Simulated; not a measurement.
# BaZn2O3: one candidate of a structure search

The task: take a trial cell of BaZn2O3 to zero force and stress.

Computed with an electronic-structure code (DFT PBE, scalar-relativistic, plane waves, PAW, unless a step's input says otherwise).

### 1 The starting structure

Symmetry: P6/mmm, No. 191, hexagonal system. Conventional cell: a = 5.789 Å, b = 5.789 Å, c = 3.195 Å, α = 90.00°, β = 90.00°, γ = 120.00°. Around Ba (site symmetry 6/mmm) lie 2 Ba at 3.19 Å and 12 O at 3.31 Å and 6 Zn at 3.34 Å. Zn (site symmetry -6m2) has 6 O at 2.31 Å as nearest neighbours. 

Coordinates:

```cif
data_structure
_symmetry_space_group_name_H-M 'P 1'
_symmetry_Int_Tables_number 1
_cell_length_a 5.7891
_cell_length_b 5.7891
_cell_length_c 3.1947
_cell_angle_alpha 90.000
_cell_angle_beta 90.000
_cell_angle_gamma 120.000
_cell_volume 92.72
loop_
_atom_site_label
_atom_site_type_symbol
_atom_site_fract_x
_atom_site_fract_y
_atom_site_fract_z
_atom_site_occupancy
Ba1 Ba 0.00000 0.00000 0.00000 1
Zn1 Zn 0.33333 0.66667 0.00000 1
Zn2 Zn 0.66667 0.33333 0.00000 1
O1 O 0.50000 0.00000 0.50000 1
O2 O 0.00000 0.50000 0.50000 1
O3 O 0.50000 0.50000 0.50000 1
```

Recipe of the guess: species swapped into a database cell of YB2Ru3 (P6/mmm, No. 191), with Ba on the Y sites, Zn on the B sites and O on the Ru sites. Its size is a rough estimate.

### 2 The guess as it stands, on a coarse mesh

Contents of input.yaml:

```yaml
crystal:
  lattice:
    - [5.78905806, 0.0, 0.0]
    - [-2.89452903, 5.01347134, 0.0]
    - [0.0, 0.0, 3.19465543]
  atoms:
    - { symbol: Ba, position: [0.0, 0.0, 0.0] }
    - { symbol: Zn, position: [0.33333333, 0.66666667, 0.0] }
    - { symbol: Zn, position: [0.66666667, 0.33333333, 0.0] }
    - { symbol: O, position: [0.5, 0.0, 0.5] }
    - { symbol: O, position: [0.0, 0.5, 0.5] }
    - { symbol: O, position: [0.5, 0.5, 0.5] }
basis:
  ecutwfc: 420
kpoints:
  mp_grid: { grid: [3, 3, 6] }
hamiltonian:
  xc: pbe
scf:
  occupations: { method: gaussian, width: 0.1 }
  lower_state_search: "off"
output:
  forces: true
  stress: true
  eigenvalues: true
```

Command:

```console
$ dft run input.yaml --threads 1 --pin off --max-ram 2048MiB --backend cpu --events-out ev --progress --plain --runs-dir out
```

Log (excerpt; [...] marks lines left out):

```text
[...]
SCF converged after 7 iterations
Free energy (F): -14289.191389 eV
[...]
E sigma→0 (E₀):  -14289.189240 eV
Entropy (-TS):   -0.004299 eV (-0.716 meV/atom)
Fermi energy:    8.432108 eV
[...]
--- Forces (eV/Å), atoms counted from 1 ---
  atom   1  Ba     0.00000000     0.00000000     0.00000000
  atom   2  Zn    -0.00000000    -0.00000000     0.00000000
  atom   3  Zn     0.00000000     0.00000000     0.00000000
  atom   4  O     -0.00000000     0.00000000     0.00000000
  atom   5  O      0.00000000     0.00000000     0.00000000
  atom   6  O      0.00000000     0.00000000     0.00000000
[...]
--- Stress (GPa, compression-positive) ---
       -9.150069       0.000000       0.000000
        0.000000      -9.150069       0.000000
        0.000000       0.000000     -21.451156
  P = ⅓ Tr σ = -13.2504 GPa (-132.504 kbar)
--- Band table (eV; the first three rows and the last of 12) ---
[...]
```

Run time: 5.1 s. Hardware: 1 thread of Arm Neoverse N1, shared host; peak memory 0.41 GiB.

From the probe: pressure -13.3 GPa, largest force 0.00 eV/Å, gap on this mesh none (metal). A guess like this is first relaxed loosely on the coarse mesh.

### 3 Spin check on a coarse mesh

Changes to input.yaml since step 2:

```diff
@@ -9,5 +9,5 @@
     - { symbol: Zn, position: [0.66666667, 0.33333333, 0.0] }
-    - { symbol: O, position: [0.5, 0.0, 0.5] }
-    - { symbol: O, position: [0.0, 0.5, 0.5] }
-    - { symbol: O, position: [0.5, 0.5, 0.5] }
+    - { symbol: O, position: [0.5, 0.0, 0.5], spin: 1.0 }
+    - { symbol: O, position: [0.0, 0.5, 0.5], spin: 1.0 }
+    - { symbol: O, position: [0.5, 0.5, 0.5], spin: 1.0 }
 basis:
@@ -25 +25,4 @@
   eigenvalues: true
+  populations: true
+magnetization:
+  spin_polarized: true
```

Command:

```console
$ dft run input.yaml --threads 1 --pin off --max-ram 2048MiB --backend cpu --events-out ev --progress --plain --runs-dir out
```

Log (excerpt; [...] marks lines left out):

```text
[...]
SCF converged after 17 iterations
Magnetization: 0.0000 μB (26.0000 up, 26.0000 down)
Absolute magnetization: 0.0000 μB (∫|ρ↑−ρ↓|, with the PAW one-centre terms)
Spin contamination: 0.0000 ħ² per cell (⟨S²⟩ above its minimum at these occupations)
[...]
        0.000000       0.000000     -21.451074
  P = ⅓ Tr σ = -13.2504 GPa (-132.504 kbar)
--- Band table (eV; the first three rows and the last of 24) ---
[...]
--- Löwdin populations: 6 sites ---
  site symbol       q [e]    m [muB]
     0     Ba      8.3251    -0.0000
     1     Zn     10.6925    -0.0000
     2     Zn     10.6925    -0.0000
     3      O      7.1593     0.0000
     4      O      7.1593     0.0000
     5      O      7.1593     0.0000
  spilling = 0.015614 (of n_electrons = 52.000000)
```

Wall time 21 s (1 thread of Arm Neoverse N1, shared host); peak memory 0.43 GiB.

Site by site:

```csv
atom,Löwdin electrons
Ba1,8.32
Zn2,10.69
Zn3,10.69
O4,7.16
O5,7.16
O6,7.16
```

The Löwdin counts miss 0.81 of the 52 electrons, which the atomic orbitals do not span, so they are no charges.

The same cell is solved with trial moments on O. The largest site moment that stays is 0.00 μB and the cell's total 0.00 μB. The workflow keeps spin only above 0.25 μB on a site, so the next run goes without spin.

### 4 Rough relaxation on the coarse mesh

Contents of input.yaml:

```yaml
crystal:
  lattice:
    - [5.78905806, 0.0, 0.0]
    - [-2.89452903, 5.01347134, 0.0]
    - [0.0, 0.0, 3.19465543]
  atoms:
    - { symbol: Ba, position: [0.0, 0.0, 0.0] }
    - { symbol: Zn, position: [0.33333333, 0.66666667, 0.0] }
    - { symbol: Zn, position: [0.66666667, 0.33333333, 0.0] }
    - { symbol: O, position: [0.5, 0.0, 0.5] }
    - { symbol: O, position: [0.0, 0.5, 0.5] }
    - { symbol: O, position: [0.5, 0.5, 0.5] }
basis:
  ecutwfc: 420
kpoints:
  mp_grid: { grid: [3, 3, 6] }
hamiltonian:
  xc: pbe
scf:
  occupations: { method: gaussian, width: 0.1 }
  lower_state_search: "off"
output:
  forces: true
  stress: true
  eigenvalues: true
relax:
  adjacent_minimum: "off"
  f_tol: 0.04
  max_steps: 70
  cell: { stress_tol: 0.4 }
```

Command:

```console
$ dft run input.yaml --threads 1 --pin off --max-ram 2048MiB --backend cpu --events-out ev --progress --plain --runs-dir out
```

Log:

```text
Warning: RAYON_NUM_THREADS=1 ignored (pool sized by the plan → 1); use --threads N
Engine: dft, aarch64-unknown-linux-gnu
Pseudopotentials: kind: paw
Pseudopotential: Ba, paw, valence charge 10, recommended cutoff 420 eV (normal), Ba.paw
Pseudopotential: Zn, paw, valence charge 12, recommended cutoff 420 eV (normal), Zn.paw
Pseudopotential: O, paw, valence charge 6, recommended cutoff 420 eV (normal), O.paw
Functional definition: PBE
  parameter kappa = 0.804
  parameter beta = 0.06672455060314922
  exchange = pbe_x(kappa = kappa, mu = beta*pi^2/3)
  correlation = pbe_c(beta = beta)
Crystal: 6 atoms, lattice volume = 92.719 Å³
Basis set: ecut = 420 eV, 1799 PW (Γ), exchange–correlation on 80×80×48 points (8 copies of the dense FFT grid, shifted against one another)
Bands: 32, of which v1, the nominal top of the filled ones, is band 26 counted from 1 (25 counted from 0)
Symmetry: 24 space group operations
Space group: P6/mmm (ITA 191), of the structure as read, at distance tolerance 4.5e-5 Å
k-points: 12 of 54
Non-local potential: Ba, projectors of the file, l = 0: 3, l = 1: 2, l = 2: 2, l = 3: 2
Non-local potential: Zn, projectors of the file, l = 0: 2, l = 1: 2, l = 2: 3, l = 3: 1
Non-local potential: O, projectors of the file, l = 0: 2, l = 1: 2, l = 2: 1
PAW form: soft (Blöchl's): semilocal exchange-correlation on the pseudo side does not see the compensation charge
PAW one-centre angular grid: Ba, 194 points (default); XC on 64 Gauss nodes
PAW one-centre angular grid: Zn, 590 points (default); XC on 64 Gauss nodes
PAW one-centre angular grid: O, 110 points (default); XC on 64 Gauss nodes
Initial density: superposition of atomic densities (neutral atoms: chi_scale 0, normalization atom), corrected by the library's trained network
Initial wavefunctions: pseudopotential atomic-orbital guess
Functional: x = pbe(κ = 0.804, μ = 0.2195149727645171), c = pbe(β = 0.06672455060314922)
SCF iter   1: F=—  HF=-14289.189845 eV  |F-HF|=—  |Δ(HF+E_count)|=         —  Δρ=2.48e-3  dr2=7.21e-3  ethr=1.77e-3  ⟨swp⟩=9.1  Hψ=2072  notcnv=0
preconditioner: auto → Resta (q_TF=auto, 2.478 Å⁻¹)  ε∞=8.1  [insulator: Δε(μ)=0.703 eV  Ē_g=10.212 eV  σ=0.100 eV  W_gap=0.81  n_scr=26 (ndim 8)  ℏωp=27.3 eV  f_vac=0.000  D(μ)=0.86/eV (n_scr^D=6)  ε∞_Penn≈8.1]
SCF iter   2: F=—  HF=-14289.190992 eV  |F-HF|=—  |Δ(HF+E_count)|=   1.15e-3  Δρ=1.23e-3  dr2=1.10e-3  ethr=1.39e-5  ⟨swp⟩=1.8  Hψ=610  notcnv=0
SCF iter   3: F=—  HF=-14289.191287 eV  |F-HF|=—  |Δ(HF+E_count)|=   2.95e-4  Δρ=5.67e-4  dr2=3.54e-4  ethr=2.11e-6  ⟨swp⟩=2.8  Hψ=661  notcnv=0
SCF iter   4: F=—  HF=-14289.191419 eV  |F-HF|=—  |Δ(HF+E_count)|=   1.32e-4  Δρ=2.92e-4  dr2=6.43e-5  ethr=6.81e-7  ⟨swp⟩=2.0  Hψ=633  notcnv=0
SCF iter   5: F=—  HF=-14289.191389 eV  |F-HF|=—  |Δ(HF+E_count)|=   3.01e-5  Δρ=1.13e-4  dr2=1.35e-5  ethr=1.24e-7  ⟨swp⟩=2.0  Hψ=571  notcnv=0
SCF iter   6: F=—  HF=-14289.191389 eV  |F-HF|=—  |Δ(HF+E_count)|=   2.29e-7  Δρ=2.30e-5  dr2=3.98e-7  ethr=2.59e-8  ⟨swp⟩=2.0  Hψ=607  notcnv=0
SCF iter   7: F=-14289.191389 eV  HF=-14289.191389 eV  |F-HF|=1.14e-8  |Δ(HF+E_count)|=   2.74e-7  Δρ=4.57e-6  dr2=2.91e-8  ethr=1.92e-10  ⟨swp⟩=9.3  Hψ=1984  notcnv=0
SCF 1 converged in 7 iterations: F = -14289.191389 eV  dr2 = 2.91e-8
relax step   1: F+E_penalty+E_count = -14289.19138886 eV  Δ(F+E_penalty+E_count) = +0.000e0 eV  max|allowed force component| = 8.712e-17 eV/Å  Δτ_max = 0.0000 Å  P = -13.250 GPa  Ω = 92.719 Å³  (7 SCF iters, dr2 threshold 1.00e-7 eV, accepted)
Crystal: 6 atoms, lattice volume = 85.289 Å³
Basis set: ecut = 420 eV, 1679 PW (Γ), exchange–correlation on 80×80×48 points (8 copies of the dense FFT grid, shifted against one another)
Initial density: handed on by an earlier stage of this run
Initial wavefunctions: those handed on with the density
iter 1 solved again at ethr=9.20e-5 eV; its pass at ethr=3.10e-3 eV (dr2=4.79e-2 eV) is discarded
SCF iter   1: F=—  HF=-14289.829478 eV  |F-HF|=—  |Δ(HF+E_count)|=         —  Δρ=6.44e-3  dr2=4.84e-2  ethr=9.20e-5  ⟨swp⟩=1.2  Hψ=2478  notcnv=0
preconditioner: auto → Resta (q_TF=auto, 2.512 Å⁻¹)  ε∞=7.6  [insulator: Δε(μ)=0.427 eV  Ē_g=11.260 eV  σ=0.100 eV  W_gap=0.81  n_scr=26 (ndim 8)  ℏωp=29.0 eV  f_vac=0.000  D(μ)=0.86/eV (n_scr^D=6)  ε∞_Penn≈7.6]
SCF iter   2: F=—  HF=-14289.819186 eV  |F-HF|=—  |Δ(HF+E_count)|=   1.03e-2  Δρ=3.38e-3  dr2=2.01e-2  ethr=9.20e-5  ⟨swp⟩=2.8  Hψ=551  notcnv=0
SCF iter   3: F=—  HF=-14289.814411 eV  |F-HF|=—  |Δ(HF+E_count)|=   4.78e-3  Δρ=2.20e-3  dr2=3.36e-3  ethr=3.87e-5  ⟨swp⟩=2.1  Hψ=707  notcnv=0
SCF iter   4: F=—  HF=-14289.812202 eV  |F-HF|=—  |Δ(HF+E_count)|=   2.21e-3  Δρ=7.80e-4  dr2=3.80e-4  ethr=6.47e-6  ⟨swp⟩=2.0  Hψ=655  notcnv=0
SCF iter   5: F=—  HF=-14289.812155 eV  |F-HF|=—  |Δ(HF+E_count)|=   4.69e-5  Δρ=7.80e-5  dr2=7.09e-6  ethr=7.31e-7  ⟨swp⟩=2.0  Hψ=653  notcnv=0  defer=1
SCF iter   6: F=-14289.812157 eV  HF=-14289.812157 eV  |F-HF|=5.73e-8  |Δ(HF+E_count)|=   2.10e-6  Δρ=2.67e-5  dr2=4.66e-7  ethr=1.15e-9  ⟨swp⟩=8.1  Hψ=2555  notcnv=0
SCF 2 converged in 6 iterations: F = -14289.812157 eV  dr2 = 4.66e-7
relax step   2: F+E_penalty+E_count = -14289.81215742 eV  Δ(F+E_penalty+E_count) = -6.208e-1 eV  max|allowed force component| = 4.626e-17 eV/Å  Δτ_max = 0.0000 Å  P = -7.773 GPa  Ω = 85.289 Å³  energy of the carried Pulay correction = +2.014e-2 eV  (6 SCF iters, dr2 threshold 6.00e-7 eV, accepted)
Crystal: 6 atoms, lattice volume = 74.466 Å³
Basis set: ecut = 420 eV, 1443 PW (Γ), exchange–correlation on 80×80×48 points (8 copies of the dense FFT grid, shifted against one another)
iter 1 solved again at ethr=1.34e-4 eV; its pass at ethr=3.10e-3 eV (dr2=6.98e-2 eV) is discarded
SCF iter   1: F=—  HF=-14289.949205 eV  |F-HF|=—  |Δ(HF+E_count)|=         —  Δρ=7.31e-3  dr2=6.95e-2  ethr=1.34e-4  ⟨swp⟩=1.7  Hψ=2530  notcnv=0
preconditioner: auto → Resta (q_TF=auto, 2.570 Å⁻¹)  ε∞=7.9  [insulator: Δε(μ)=0.439 eV  Ē_g=11.836 eV  σ=0.100 eV  W_gap=0.80  n_scr=26 (ndim 8)  ℏωp=31.0 eV  f_vac=0.000  D(μ)=0.87/eV (n_scr^D=6)  ε∞_Penn≈7.9]
SCF iter   2: F=—  HF=-14289.934146 eV  |F-HF|=—  |Δ(HF+E_count)|=   1.51e-2  Δρ=4.18e-3  dr2=3.05e-2  ethr=1.34e-4  ⟨swp⟩=2.6  Hψ=529  notcnv=0
SCF iter   3: F=—  HF=-14289.927348 eV  |F-HF|=—  |Δ(HF+E_count)|=   6.80e-3  Δρ=3.12e-3  dr2=4.55e-3  ethr=5.87e-5  ⟨swp⟩=2.3  Hψ=709  notcnv=0
SCF iter   4: F=—  HF=-14289.923671 eV  |F-HF|=—  |Δ(HF+E_count)|=   3.68e-3  Δρ=7.73e-4  dr2=3.43e-4  ethr=8.75e-6  ⟨swp⟩=2.0  Hψ=643  notcnv=0  defer=1
SCF iter   5: F=—  HF=-14289.923609 eV  |F-HF|=—  |Δ(HF+E_count)|=   6.22e-5  Δρ=1.18e-4  dr2=1.32e-5  ethr=6.60e-7  ⟨swp⟩=2.0  Hψ=704  notcnv=0  defer=2
SCF iter   6: F=—  HF=-14289.923607 eV  |F-HF|=—  |Δ(HF+E_count)|=   1.88e-6  Δρ=5.29e-5  dr2=1.28e-6  ethr=2.54e-8  ⟨swp⟩=2.0  Hψ=619  notcnv=0  defer=3
SCF iter   7: F=-14289.923607 eV  HF=-14289.923607 eV  |F-HF|=7.55e-8  |Δ(HF+E_count)|=   5.91e-8  Δρ=1.51e-5  dr2=1.30e-7  ethr=1.15e-9  ⟨swp⟩=9.6  Hψ=1896  notcnv=0
SCF 3 converged in 7 iterations: F = -14289.923607 eV  dr2 = 1.30e-7
relax step   3: F+E_penalty+E_count = -14289.92360719 eV  Δ(F+E_penalty+E_count) = -1.114e-1 eV  max|allowed force component| = 3.547e-17 eV/Å  Δτ_max = 0.0000 Å  P = +6.696 GPa  Ω = 74.466 Å³  energy of the carried Pulay correction = +5.347e-2 eV  (7 SCF iters, dr2 threshold 6.00e-7 eV, accepted)
[... 12 lines left out ...]
relax step   4: F+E_penalty+E_count = -14290.00001352 eV  Δ(F+E_penalty+E_count) = -7.641e-2 eV  max|allowed force component| = 2.698e-17 eV/Å  Δτ_max = 0.0000 Å  P = -0.526 GPa  Ω = 79.193 Å³  energy of the carried Pulay correction = +3.814e-2 eV  (7 SCF iters, dr2 threshold 6.00e-7 eV, accepted)
[... 10 lines left out ...]
relax step   5: F+E_penalty+E_count = -14290.00876109 eV  Δ(F+E_penalty+E_count) = -8.748e-3 eV  max|allowed force component| = 3.084e-17 eV/Å  Δτ_max = 0.0000 Å  P = -0.060 GPa  Ω = 78.703 Å³  energy of the carried Pulay correction = +3.978e-2 eV  (6 SCF iters, dr2 threshold 6.00e-7 eV, accepted)
[... 12 lines left out ...]
relax step   6: F+E_penalty+E_count = -14289.98918450 eV  Δ(F+E_penalty+E_count) = +1.958e-2 eV  max|allowed force component| = 1.081e-17 eV/Å  Δτ_max = 0.0000 Å  P = -0.433 GPa  Ω = 78.703 Å³  stress off target by 6.18e-1 GPa  SCF on the basis re-selected at this cell (its energy is not comparable with the rows above)  (7 SCF iters)
[... 10 lines left out ...]
relax step   7: F+E_penalty+E_count = -14289.99053134 eV  Δ(F+E_penalty+E_count) = -1.347e-3 eV  max|allowed force component| = 7.401e-17 eV/Å  Δτ_max = 0.0000 Å  P = +0.002 GPa  Ω = 78.419 Å³  energy of the carried Pulay correction = +9.402e-4 eV  (5 SCF iters, dr2 threshold 6.00e-7 eV, accepted)
iter 1 solved again at ethr=6.57e-7 eV; its pass at ethr=3.10e-3 eV (dr2=3.42e-4 eV) is discarded
SCF iter   1: F=—  HF=-14289.990067 eV  |F-HF|=—  |Δ(HF+E_count)|=         —  Δρ=3.67e-5  dr2=6.65e-7  ethr=6.57e-7  ⟨swp⟩=2.2  Hψ=2996  notcnv=0
eigensolver tolerance schedule: the retry pair's looser diagonalisation over-reported the residual by 512.80 of it (diagonalisation noise at 0.12 of the residual, at the tolerance the schedule requests for it); recorded, not acted on — ethr = c·dr2/N_el stays at c = 1.0e-1
preconditioner: auto → Kerker (q_TF=auto, 2.548 Å⁻¹)  [metal: Δε(μ)=0.109 eV  Ē_g=11.674 eV  σ=0.100 eV  W_gap=0.49  n_scr=26 (ndim 8)  ℏωp=30.2 eV  f_vac=0.000  D(μ)=0.65/eV (n_scr^D=0)]
SCF iter   2: F=—  HF=-14289.989974 eV  |F-HF|=—  |Δ(HF+E_count)|=   9.33e-5  Δρ=1.36e-5  dr2=1.66e-7  ethr=1.28e-9  ⟨swp⟩=2.1  Hψ=698  notcnv=0
SCF iter   3: F=—  HF=-14289.989974 eV  |F-HF|=—  |Δ(HF+E_count)|=   6.30e-9  Δρ=7.75e-6  dr2=7.52e-8  ethr=3.18e-10  ⟨swp⟩=2.7  Hψ=581  notcnv=0
SCF iter   4: F=—  HF=-14289.989974 eV  |F-HF|=—  |Δ(HF+E_count)|=   8.70e-9  Δρ=3.31e-6  dr2=2.38e-8  ethr=1.45e-10  ⟨swp⟩=2.2  Hψ=588  notcnv=0
SCF iter   5: F=—  HF=-14289.989974 eV  |F-HF|=—  |Δ(HF+E_count)|=   8.02e-9  Δρ=2.60e-6  dr2=4.41e-9  ethr=4.57e-11  ⟨swp⟩=2.0  Hψ=581  notcnv=0
SCF iter   6: F=-14289.989974 eV  HF=-14289.989974 eV  |F-HF|=1.36e-10  |Δ(HF+E_count)|=  7.17e-10  Δρ=3.91e-7  dr2=2.35e-10  ethr=7.38e-12  ⟨swp⟩=5.3  Hψ=1527  notcnv=0
SCF 8 converged in 6 iterations: F = -14289.989974 eV  dr2 = 2.35e-10
relax step   8: F+E_penalty+E_count = -14289.98997390 eV  Δ(F+E_penalty+E_count) = +5.574e-4 eV  max|allowed force component| = 7.324e-17 eV/Å  Δτ_max = 0.0000 Å  P = -0.009 GPa  Ω = 78.419 Å³  stress off target by 9.52e-3 GPa  SCF on the basis re-selected at this cell (its energy is not comparable with the rows above)  (6 SCF iters)
basis re-selected at this cell: Δ(F+E_penalty+E_count) = +5.574e-4 eV, ΔP = -0.011 GPa vs the last step (what re-selecting the basis moved, of the pressure what is left beyond the Pulay correction that the steps carried, after the strain that the cell walked since its last selection, with what the two solves' SCF thresholds leave and, on support functions, any second-order correction that the steps lacked; it is no measure of the basis error at this ecutwfc). This SCF's stress stands 9.52e-3 GPa from its target on what of the cell is left free (relax.cell.stress_tol is 4.00e-1 GPa) and its largest allowed force component is 7.32e-17 eV/Å (relax.f_tol is 4.00e-2 eV/Å): within both
SCF converged after 6 iterations
Free energy (F): -14289.989974 eV
Harris-Foulkes:  -14289.989974 eV  (|F-HF|=1.36e-10)
Internal energy: -14289.986720 eV  (E = F + TS)
E sigma→0 (E₀):  -14289.988347 eV
Entropy (-TS):   -0.003254 eV (-0.542 meV/atom)
Fermi energy:    10.822706 eV
--- Per-component energies (eV) ---
  E_band       = 161.836296
  E_kinetic    = 954.300692
  E_local      = -4598.422089  (includes V_loc(G=0)·N_el)
  E_nonlocal   = 1440.081617
  E_hartree    = 1919.718574
  E_xc         = -663.515246
  E_vxc        = -522.089851  (∫ρ·V_xc dr)
  E_paw        = -9364.112813  (= ΣΔE_a)
  E_vpaw       = -951.478031  (= ΣTr[D̂ρ^β])
  E_aug_tail   = 0.006312  (compensation charges beyond the density's cutoff)
  E_ewald      = -3978.043767
  E_smearing   = -0.003254  (= −TS)
  E_closure    = 0.000000  (closes the sum)
  Σ components = -14289.989974   (vs F -14289.989974, Δ=0.00e0)
--- Forces (eV/Å), atoms counted from 1 ---
  atom   1  Ba     0.00000000    -0.00000000     0.00000000
  atom   2  Zn     0.00000000    -0.00000000     0.00000000
  atom   3  Zn     0.00000000     0.00000000     0.00000000
  atom   4  O      0.00000000     0.00000000     0.00000000
  atom   5  O      0.00000000     0.00000000     0.00000000
  atom   6  O      0.00000000    -0.00000000     0.00000000
  max |Σ_I F_I| component: 1.85e-17 eV/Å
--- Stress (GPa, compression-positive) ---
       -0.009273       0.000000       0.000000
        0.000000      -0.009273       0.000000
        0.000000       0.000000      -0.009524
  P = ⅓ Tr σ = -0.0094 GPa (-0.094 kbar)
--- Band table (eV; the first three rows and the last of 12) ---
  k-point 0: bands = ["-17.9721", "-7.1617", "-6.0581", "-6.0581", "-3.0569", "-3.0569", "-0.3407", "3.5099", "4.9695", "4.9695", "5.0254", "5.0700", "5.0700", "5.2759", "5.2759", "5.4866", "5.4866", "6.1406", "7.6070", "7.6070", "8.6964", "9.6167", "10.1184", "10.1184", "10.2840", "10.2840", "10.8366", "12.4234", "13.2182", "13.2182", "16.9205", "16.9205"]
  k-point 1: bands = ["-17.7454", "-7.0173", "-5.9687", "-5.9687", "-2.8438", "-2.8438", "-1.9012", "3.8771", "4.8288", "4.8288", "5.0193", "5.1112", "5.1112", "5.1566", "5.1566", "5.4202", "5.4202", "6.1517", "7.2256", "7.9012", "7.9012", "9.2450", "9.2450", "9.7158", "10.1466", "10.1466", "12.6702", "14.0795", "14.0795", "14.5676", "15.7781", "15.7781"]
  k-point 2: bands = ["-17.2321", "-6.7647", "-5.7807", "-5.7807", "-4.2154", "-2.3684", "-2.3684", "4.4791", "4.6397", "4.6397", "4.6514", "4.6514", "4.8124", "5.2288", "5.2288", "5.6182", "5.6182", "6.1100", "6.1108", "7.8221", "7.8221", "7.9285", "7.9285", "9.9236", "10.4475", "10.4475", "14.3545", "14.5202", "14.5202", "15.0123", "15.3807", "15.3807"]
  k-point 11: bands = ["-16.9327", "-6.1179", "-6.1179", "-5.9275", "-5.1718", "-2.1791", "-2.1791", "4.4436", "4.4436", "4.5331", "4.6997", "4.7701", "4.7701", "5.3473", "5.5700", "5.5834", "5.5834", "6.5564", "6.5564", "7.1703", "8.2629", "8.2629", "8.6135", "8.7599", "8.7599", "10.6143", "12.8509", "12.8509", "14.1656", "14.1656", "15.8456", "17.4599"]
--- Relaxed structure (6 steps of the walk, 6 accepted, 2 SCFs on fresh bases) ---
  F+E_penalty+E_count = -14289.98997390 eV   max|allowed force component| = 7.324e-17 eV/Å   (the final SCF, on the basis selected at the relaxed cell)
  cell:  # Å, volume = 78.4192 Å³
    - [5.546181112088605, 0.0, 0.0]
    - [-2.7730905560443024, 4.803133737058161, 0.0]
    - [0.0, 0.0, 2.943768031994047]
  atoms:
    - { symbol: Ba, position: [4.6362158930355107e-35, 1.3338575799487525e-34, 0.0] }
    - { symbol: Zn, position: [0.33333333333333326, 0.6666666666666665, 0.0] }
    - { symbol: Zn, position: [0.6666666666666665, 0.33333333333333326, 0.0] }
    - { symbol: O, position: [0.49999999999999994, -7.149476628525313e-35, 0.4999999999999999] }
    - { symbol: O, position: [0.0, 0.49999999999999994, 0.4999999999999999] }
    - { symbol: O, position: [0.49999999999999994, 0.49999999999999994, 0.4999999999999999] }
```

It took 42 s on 1 thread of Arm Neoverse N1, shared host; peak memory 0.43 GiB.

Relaxation path:

| step | energy from step 1 (eV/cell) | largest force component (eV/Å) | pressure (GPa) | volume (Å³) |
| --- | --- | --- | --- | --- |
| 1 | 0.0000 | 0.0000 | -13.25 | 92.72 |
| 2 | -0.6208 | 0.0000 | -7.77 | 85.29 |
| 3 | -0.7322 | 0.0000 | 6.70 | 74.47 |
| 4 | -0.8086 | 0.0000 | -0.53 | 79.19 |
| 5 | -0.8174 | 0.0000 | -0.06 | 78.70 |
| 6 | -0.7978 | 0.0000 | -0.43 | 78.70 |
| 7 | -0.7991 | 0.0000 | 0.00 | 78.42 |
| 8 | -0.7986 | 0.0000 | -0.01 | 78.42 |

Step 1 is the start. Steps 6, 8 each repeat the geometry before them on a plane-wave basis chosen anew, so the energy can jump there without any move.

|  | before | after | change |
| --- | --- | --- | --- |
| a (Å) | 5.789 | 5.546 | -4.2 % |
| b (Å) | 5.789 | 5.546 | -4.2 % |
| c (Å) | 3.195 | 2.944 | -7.9 % |
| volume (Å³/atom) | 15.45 | 13.07 | -15.4 % |
| shortest distance (Å) | 2.312 | 2.175 | -5.9 % |
| space group (0.01 Å) | P6/mmm | P6/mmm | same |

Forces and stress were held to the start's 24 operations: a distortion of lower symmetry was not tested.

(Continued in part 2 of 2.)
